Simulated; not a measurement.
# Cs2NaScCl6: a frozen normal mode, part 2 of 3

Aim: for Cs2NaScCl6, freeze in mode 25 at growing amplitude.

DFT PBEsol, scalar-relativistic, plane waves, PAW. The steps go on from the part before.

**11. Point x = 0.030 Å**

File input.yaml:

```yaml
crystal:
  lattice:
    - [0.0, 5.2105219256, 5.2105219256]
    - [5.2105219256, 0.0, 5.2105219256]
    - [5.2105219256, 5.2105219256, 0.0]
  atoms:
    - { symbol: Cs, position: [0.75, 0.75, 0.75] }
    - { symbol: Cs, position: [0.25, 0.25, 0.25] }
    - { symbol: Na, position: [0.5, 0.5, 0.5] }
    - { symbol: Sc, position: [0.0, 0.0, 0.0] }
    - { symbol: Cl, position: [0.7614607828, 0.2385392172, 0.2385392172] }
    - { symbol: Cl, position: [0.2385392172, 0.2385392172, 0.7614607828] }
    - { symbol: Cl, position: [0.2385392172, 0.7614607828, 0.7614607828] }
    - { symbol: Cl, position: [0.2342210317, 0.7657789683, 0.2342210317] }
    - { symbol: Cl, position: [0.7657789683, 0.2342210317, 0.7657789683] }
    - { symbol: Cl, position: [0.7614607828, 0.7614607828, 0.2385392172] }
basis:
  ecutwfc: 420
kpoints:
  mp_grid: { grid: [4, 4, 4] }
hamiltonian:
  xc: pbesol
scf:
  occupations: { method: gaussian, width: 0.05 }
output:
  forces: true
  stress: true
  eigenvalues: true
  write_density: true
  write_potential: true
  elf: true
  volumetric_format: npy
```

Run with:

```console
> dft run input.yaml --threads 2 --pin off --max-ram 5120MiB --backend cpu --events-out ev --progress --plain --runs-dir out
```

The program printed, cut to the lines that bear on the results:

```text
Warning: RAYON_NUM_THREADS=2 ignored (pool sized by the plan → 2); use --threads N
[...]
Pseudopotentials: kind: paw
Pseudopotential: Cs, paw, valence charge 9, recommended cutoff 420 eV (normal), Cs.paw
Pseudopotential: Na, paw, valence charge 9, recommended cutoff 420 eV (normal), Na.paw
Pseudopotential: Sc, paw, valence charge 11, recommended cutoff 420 eV (normal), Sc.paw
Pseudopotential: Cl, paw, valence charge 7, recommended cutoff 420 eV (normal), Cl.paw
[...]
  atom   5  Cl    -0.08113873     0.00000000     0.00000000
  atom   6  Cl     0.00000000     0.00000000    -0.08113873
  atom   7  Cl     0.08113873     0.00000000     0.00000000
  atom   8  Cl     0.00000000     0.19193904     0.00000000
[...]
--- Stress (GPa, compression-positive) ---
       -0.156308       0.000000       0.000000
        0.000000       0.326761       0.000000
        0.000000       0.000000      -0.156308
  P = ⅓ Tr σ = 0.0047 GPa (0.047 kbar)
--- Band table (eV; the first three rows and the last of 13) ---
[...]
```

Wall time 6.7 s (2 threads of Intel Xeon Platinum 8488C (Sapphire Rapids), shared host); peak memory 0.78 GiB.

Axes a, b and c in the maps are those of this run's conventional cell (a, b, c = 7.369, 7.369, 10.421 Å).

Density in a lattice plane of the grid's cell (edges 7.37 and 10.42 Å, at 0.000 of the third edge), which holds Cs and Na and Sc and Cl.

Values in e/Å³, 12 rows by 8 columns:
```
 0.94  0.11  0.04  0.03  0.05  0.03  0.04  0.11
 1.48  0.34  0.03  0.31  0.97  0.31  0.03  0.34
 0.21  0.71  0.05  0.88 -0.07  0.88  0.05  0.71
 0.50  0.13  0.02  0.31  0.97  0.31  0.02  0.13
 0.25  0.03  0.02  0.03  0.05  0.03  0.02  0.03
18.91  0.19  0.04  0.02  0.01  0.02  0.04  0.19
 0.25  0.03  0.02  0.03  0.05  0.03  0.02  0.03
 0.50  0.13  0.02  0.31  0.97  0.31  0.02  0.13
 0.21  0.71  0.05  0.88 -0.07  0.88  0.05  0.71
 1.48  0.34  0.03  0.31  0.97  0.31  0.03  0.34
 0.94  0.11  0.04  0.03  0.05  0.03  0.04  0.11
 7.31  0.61  0.08  0.02  0.01  0.02  0.08  0.61
```
Columns run along the first of these edges and rows up along the second, over one cell in 8 and 12 even steps from the bottom left corner. Atoms in the plane (fractional): Cs at (0.50, 0.25), Cs at (0.50, 0.75), Na at (0.00, 0.50), Sc at (0.00, 0.00), Cl at (0.00, 0.23), Cl at (0.00, 0.77).

ELF in the same plane.

Ten even steps from ' ' (0.00) to '@' (0.89):
```
####..                      ..##
::..          --++--          ..
@@@@##..  ..**@@@@@@**..  ..##@@
**@@@@==  ==@@%%++%%@@==  ==@@@@
--%%@@++  **@@==  ==@@**  ++@@%%
@@@@%%--  ++@@%%++%%@@++  --%%@@
####==    ..##@@@@@@##..    ==##
              --==--            
**++                          ++
..**::                      ::**
**++                          ++
              --==--            
####==    ..##@@@@@@##..    ==##
@@@@%%--  ++@@%%++%%@@++  --%%@@
--%%@@++  **@@==  ==@@**  ++@@%%
**@@@@==  ==@@%%++%%@@==  ==@@@@
@@@@##..  ..**@@@@@@**..  ..##@@
::..          --++--          ..
####..                      ..##
  ##--                      --##
```
Columns run along the first of these edges and rows up along the second, over one cell in 16 and 20 even steps from the bottom left corner. Atoms in the plane (fractional): Cs at (0.50, 0.25), Cs at (0.50, 0.75), Na at (0.00, 0.50), Sc at (0.00, 0.00), Cl at (0.00, 0.23), Cl at (0.00, 0.77).

Both are smooth fields of the valence electrons: close to the nuclei they are not physical.

Outside the cores ELF peaks at 0.88 in the shell around Cl, 0.8 Å from Cl.

**12. The same system, input altered**

Changes to input.yaml since step 11:

```diff
@@ -23,10 +23,7 @@
 scf:
-  occupations: { method: gaussian, width: 0.05 }
+  occupations: { method: methfessel_paxton, width: 5.0 }
+  max_iter: 100
 output:
   forces: true
+  eigenvalues: true
   stress: true
-  eigenvalues: true
-  write_density: true
-  write_potential: true
-  elf: true
-  volumetric_format: npy
```

Run with:

```console
> dft run input.yaml --threads 2 --pin off --max-ram 5120MiB --backend cpu --events-out ev --progress --plain --runs-dir out
```

The program printed, cut to the lines that bear on the results:

```text
Warning: RAYON_NUM_THREADS=2 ignored (pool sized by the plan → 2); use --threads N
band count auto-derived: 138 (N_el = 80.0; filled up to band 40; 50 by the electrons, moments and atoms)
[...]
[... 3 set-up lines as earlier in the session ...]
[...]
  atom   5  Cl     0.35263019     0.00000000     0.00000000
  atom   6  Cl     0.00000000     0.00000000     0.35263019
  atom   7  Cl    -0.35263019     0.00000000     0.00000000
  atom   8  Cl     0.00000000     0.64393478     0.00000000
[...]
--- Stress (GPa, compression-positive) ---
       -1.821223       0.000000       0.000000
        0.000000      -1.304122       0.000000
        0.000000       0.000000      -1.821223
  P = ⅓ Tr σ = -1.6489 GPa (-16.489 kbar)
--- Band table (eV; the first three rows and the last of 13) ---
[...]
```

Wall time 12 s (2 threads of Intel Xeon Platinum 8488C (Sapphire Rapids), shared host); peak memory 1.1 GiB.

**13. Can this result be trusted?**

The program finished normally. That alone doesn't make the input a sound one.

Look at the input: scf.occupations.method is methfessel_paxton; scf.occupations.width is 5.0. The width is far wider than usual, so occupations near the Fermi level are blurred and the entropy term grows.

The way back: set scf.occupations.method to gaussian and scf.occupations.width to 0.05.

```tsv
run	ending	energy change	pressure (GPa)	gap (eV)	force (eV/Å)	cycles	time
step 11	converged	0	0.0	3.95	0.19	7	6.7 s
altered	converged	+517.3 meV/atom (σ→0)	-1.6	5.32	0.64	8	12 s
```

Changing the smearing moves the energy by +517.3 meV/atom (σ→0 values), and the pressure goes from 0.0 to -1.6 GPa, the gap on the mesh goes from 3.95 to 5.32 eV and the largest force goes from 0.19 to 0.64 eV/Å.

**14. Point x = 0.120 Å**

File input.yaml:

```yaml
crystal:
  lattice:
    - [0.0, 5.2105219256, 5.2105219256]
    - [5.2105219256, 0.0, 5.2105219256]
    - [5.2105219256, 5.2105219256, 0.0]
  atoms:
    - { symbol: Cs, position: [0.75, 0.75, 0.75] }
    - { symbol: Cs, position: [0.25, 0.25, 0.25] }
    - { symbol: Na, position: [0.5, 0.5, 0.5] }
    - { symbol: Sc, position: [0.0, 0.0, 0.0] }
    - { symbol: Cl, position: [0.7571425974, 0.2428574026, 0.2428574026] }
    - { symbol: Cl, position: [0.2428574026, 0.2428574026, 0.7571425974] }
    - { symbol: Cl, position: [0.2428574026, 0.7571425974, 0.7571425974] }
    - { symbol: Cl, position: [0.2255846608, 0.7744153392, 0.2255846608] }
    - { symbol: Cl, position: [0.7744153392, 0.2255846608, 0.7744153392] }
    - { symbol: Cl, position: [0.7571425974, 0.7571425974, 0.2428574026] }
basis:
  ecutwfc: 420
kpoints:
  mp_grid: { grid: [4, 4, 4] }
hamiltonian:
  xc: pbesol
scf:
  occupations: { method: gaussian, width: 0.05 }
output:
  forces: true
  stress: true
  eigenvalues: true
  write_density: true
  write_potential: true
  elf: true
  volumetric_format: npy
```

Run with:

```console
> dft run input.yaml --threads 2 --pin off --max-ram 5120MiB --backend cpu --events-out ev --progress --plain --runs-dir out
```

The program printed, cut to the lines that bear on the results:

```text
Warning: RAYON_NUM_THREADS=2 ignored (pool sized by the plan → 2); use --threads N
[...]
[... 5 set-up lines as earlier in the session ...]
[...]
  atom   5  Cl    -0.31102218     0.00000000     0.00000000
  atom   6  Cl     0.00000000     0.00000000    -0.31102218
  atom   7  Cl     0.31102218     0.00000000     0.00000000
  atom   8  Cl    -0.00000000     0.90759809     0.00000000
[...]
--- Stress (GPa, compression-positive) ---
       -0.444247       0.000000       0.000000
       -0.000000       1.805304      -0.000000
        0.000000       0.000000      -0.444247
  P = ⅓ Tr σ = 0.3056 GPa (3.056 kbar)
--- Band table (eV; the first three rows and the last of 13) ---
[...]
```

Run time: 7 s. Hardware: 2 threads of Intel Xeon Platinum 8488C (Sapphire Rapids), shared host; peak memory 0.78 GiB.

The maps below are laid out on this run's own conventional cell (a, b, c = 7.369, 7.369, 10.421 Å).

Density in a lattice plane of the grid's cell (edges 7.37 and 10.42 Å, at 0.000 of the third edge), which holds Cs and Na and Sc and Cl.

Ten even steps from '0' (-0.07 e/Å³) to '9' (18.91 e/Å³):
```
2100000000000001
0000000000000000
0000000000000000
0000000000000000
0000000000000000
0000000000000000
0000000000000000
0000000000000000
2000000000000000
9300000000000003
2000000000000000
0000000000000000
0000000000000000
0000000000000000
0000000000000000
0000000000000000
0000000000000000
0000000000000000
2100000000000001
3200000000000002
```
Columns run along the first of these edges and rows up along the second, over one cell in 16 and 20 even steps from the bottom left corner. Atoms in the plane (fractional): Cs at (0.50, 0.25), Cs at (0.50, 0.75), Na at (0.00, 0.50), Sc at (0.00, 0.00), Cl at (0.00, 0.23), Cl at (0.00, 0.77).

ELF in the same plane.

Ten even steps from ' ' (0.00) to '@' (0.89):
```
####..                      ..##
::....        --==--        ....
@@@@##::  ..**@@@@@@**..  ::##@@
++%%@@++  ==@@%%++%%@@==  ++@@%%
++@@@@++  **@@==  ==@@**  ++@@@@
@@@@%%::  ++@@%%++%%@@++  ::%%@@
****--    ..##@@@@@@##..    --**
              --==--            
**++                          ++
..**..                      ..**
**++                          ++
              --==--            
****--    ..##@@@@@@##..    --**
@@@@%%::  ++@@%%++%%@@++  ::%%@@
++@@@@++  **@@==  ==@@**  ++@@@@
++%%@@++  ==@@%%++%%@@==  ++@@%%
@@@@##::  ..**@@@@@@**..  ::##@@
::....        --==--        ....
####..                      ..##
  ##--                      --##
```
Columns run along the first of these edges and rows up along the second, over one cell in 16 and 20 even steps from the bottom left corner. Atoms in the plane (fractional): Cs at (0.50, 0.25), Cs at (0.50, 0.75), Na at (0.00, 0.50), Sc at (0.00, 0.00), Cl at (0.00, 0.23), Cl at (0.00, 0.77).

Both are smooth fields of the valence electrons: close to the nuclei they are not physical.

The highest ELF values outside the cores: 0.88 in the shell around Cl, 0.8 Å from Cl.

**15. A run with other settings**

Changes to input.yaml since step 14:

```diff
@@ -2,5 +2,5 @@
   lattice:
-    - [0.0, 5.2105219256, 5.2105219256]
-    - [5.2105219256, 0.0, 5.2105219256]
-    - [5.2105219256, 5.2105219256, 0.0]
+    - [0.0, 4.16841754, 4.16841754]
+    - [4.16841754, 0.0, 4.16841754]
+    - [4.16841754, 4.16841754, 0.0]
   atoms:
@@ -24,9 +24,6 @@
   occupations: { method: gaussian, width: 0.05 }
+  max_iter: 50
 output:
   forces: true
+  eigenvalues: true
   stress: true
-  eigenvalues: true
-  write_density: true
-  write_potential: true
-  elf: true
-  volumetric_format: npy
```

Run with:

```console
> dft run input.yaml --threads 2 --pin off --max-ram 5120MiB --backend cpu --events-out ev --progress --plain --runs-dir out
```

The program printed, cut to the lines that bear on the results:

```text
Warning: RAYON_NUM_THREADS=2 ignored (pool sized by the plan → 2); use --threads N
[...]
[... 5 set-up lines as earlier in the session ...]
[...]
  atom   5  Cl     5.80768911     0.00000000     0.00000000
  atom   6  Cl     0.00000000     0.00000000     5.80768911
  atom   7  Cl    -5.80768911     0.00000000     0.00000000
  atom   8  Cl     0.00000000    13.51338382     0.00000000
[...]
--- Stress (GPa, compression-positive) ---
       90.915172       0.000000       0.000000
        0.000000     108.265683       0.000000
        0.000000       0.000000      90.915172
  P = ⅓ Tr σ = 96.6987 GPa (966.987 kbar)
--- Band table (eV; the first three rows and the last of 13) ---
[...]
```

Run time: 2.8 s. Hardware: 2 threads of Intel Xeon Platinum 8488C (Sapphire Rapids), shared host; peak memory 0.62 GiB.

**16. A look at that input**

This run ends as converged. It gives a pressure of 97 GPa and a largest force of 13.5 eV/Å, far from the sound run.

All distances are much too short, so cores begin to overlap. The shortest distance in the input is 1.88 Å, between atoms 4 (Sc) and 9 (Cl).

What to do: use the intended lattice or bond lengths.

```tsv
run	ending	energy change	pressure (GPa)	gap (eV)	force (eV/Å)	cycles	time
step 14	converged	0	0.3	3.91	0.91	7	7 s
altered	converged	+2.30 eV/atom	96.7	2.70	13.51	7	2.8 s
```

Changing the structure moves the energy by +2.30 eV/atom, and the pressure goes from 0.3 to 96.7 GPa, the gap on the mesh goes from 3.91 to 2.70 eV and the largest force goes from 0.91 to 13.51 eV/Å.

**17. Point x = -0.090 Å**

File input.yaml:

```yaml
crystal:
  lattice:
    - [0.0, 5.2105219256, 5.2105219256]
    - [5.2105219256, 0.0, 5.2105219256]
    - [5.2105219256, 5.2105219256, 0.0]
  atoms:
    - { symbol: Cs, position: [0.75, 0.75, 0.75] }
    - { symbol: Cs, position: [0.25, 0.25, 0.25] }
    - { symbol: Na, position: [0.5, 0.5, 0.5] }
    - { symbol: Sc, position: [0.0, 0.0, 0.0] }
    - { symbol: Cl, position: [0.7672183635, 0.2327816365, 0.2327816365] }
    - { symbol: Cl, position: [0.2327816365, 0.2327816365, 0.7672183635] }
    - { symbol: Cl, position: [0.2327816365, 0.7672183635, 0.7672183635] }
    - { symbol: Cl, position: [0.2457361929, 0.7542638071, 0.2457361929] }
    - { symbol: Cl, position: [0.7542638071, 0.2457361929, 0.7542638071] }
    - { symbol: Cl, position: [0.7672183635, 0.7672183635, 0.2327816365] }
basis:
  ecutwfc: 420
kpoints:
  mp_grid: { grid: [4, 4, 4] }
hamiltonian:
  xc: pbesol
scf:
  occupations: { method: gaussian, width: 0.05 }
output:
  forces: true
  stress: true
  eigenvalues: true
  write_density: true
  write_potential: true
  elf: true
  volumetric_format: npy
```

Run with:

```console
> dft run input.yaml --threads 2 --pin off --max-ram 5120MiB --backend cpu --events-out ev --progress --plain --runs-dir out
```

The program printed, cut to the lines that bear on the results:

```text
[...]
SCF converged after 7 iterations
Free energy (F): -21144.554561 eV
[...]
E sigma→0 (E₀):  -21144.554561 eV
Fermi energy:    4.495764 eV
[...]
--- Forces (eV/Å), atoms counted from 1 ---
  atom   1  Cs     0.00000000     0.00000000     0.00000000
  atom   2  Cs     0.00000000     0.00000000    -0.00000000
  atom   3  Na     0.00000000     0.00000000    -0.00000000
  atom   4  Sc    -0.00000000     0.00000000     0.00000000
  atom   5  Cl     0.29978746    -0.00000000     0.00000000
  atom   6  Cl     0.00000000    -0.00000000     0.29978746
  atom   7  Cl    -0.29978746     0.00000000     0.00000000
  atom   8  Cl     0.00000000    -0.45726856     0.00000000
[...]
--- Stress (GPa, compression-positive) ---
        0.558904      -0.000000       0.000000
        0.000000      -0.650775       0.000000
        0.000000      -0.000000       0.558904
  P = ⅓ Tr σ = 0.1557 GPa (1.557 kbar)
--- Band table (eV; the first three rows and the last of 13) ---
[...]
```

It took 7 s on 2 threads of Intel Xeon Platinum 8488C (Sapphire Rapids), shared host; peak memory 0.79 GiB.

Axes a, b and c in the maps are those of this run's conventional cell (a, b, c = 7.369, 7.369, 10.421 Å).

Density in a lattice plane of the grid's cell (edges 7.37 and 10.42 Å, at 0.000 of the third edge), which holds Cs and Na and Sc and Cl.

Values in e/Å³, 12 rows by 8 columns:
```
 0.89  0.10  0.04  0.03  0.05  0.03  0.04  0.10
 1.10  0.26  0.03  0.31  0.97  0.31  0.03  0.26
-0.22  0.75  0.05  0.87 -0.07  0.87  0.05  0.75
 0.77  0.19  0.03  0.31  0.97  0.31  0.03  0.19
 0.26  0.04  0.02  0.03  0.05  0.03  0.02  0.04
18.91  0.19  0.03  0.02  0.01  0.02  0.03  0.19
 0.26  0.04  0.02  0.03  0.05  0.03  0.02  0.04
 0.77  0.19  0.03  0.31  0.97  0.31  0.03  0.19
-0.22  0.75  0.05  0.87 -0.07  0.87  0.05  0.75
 1.10  0.26  0.03  0.31  0.97  0.31  0.03  0.26
 0.89  0.10  0.04  0.03  0.05  0.03  0.04  0.10
 7.31  0.61  0.09  0.03  0.01  0.03  0.09  0.61
```
Columns run along the first of these edges and rows up along the second, over one cell in 8 and 12 even steps from the bottom left corner. Atoms in the plane (fractional): Cs at (0.50, 0.25), Cs at (0.50, 0.75), Na at (0.00, 0.50), Sc at (0.00, 0.00), Cl at (0.00, 0.25), Cl at (0.00, 0.75).

ELF in the same plane.

Ten even steps from '0' (0.00) to '9' (0.89):
```
7710000000000017
2100000353000001
9851016999610158
8994049858940499
2895069404960598
9994059858950499
8851017999710158
0000000353000000
6500000000000005
1620000000000026
6500000000000005
0000000353000000
8851017999710158
9994059858950499
2895069404960598
8994049858940499
9851016999610158
2100000353000001
7710000000000017
0730000000000037
```
Columns run along the first of these edges and rows up along the second, over one cell in 16 and 20 even steps from the bottom left corner. Atoms in the plane (fractional): Cs at (0.50, 0.25), Cs at (0.50, 0.75), Na at (0.00, 0.50), Sc at (0.00, 0.00), Cl at (0.00, 0.25), Cl at (0.00, 0.75).

Both are smooth fields of the valence electrons: close to the nuclei they are not physical.

Maxima of ELF outside the ion cores: 0.88 in the shell around Cl, 0.8 Å from Cl.

[end of part 2 of 3]
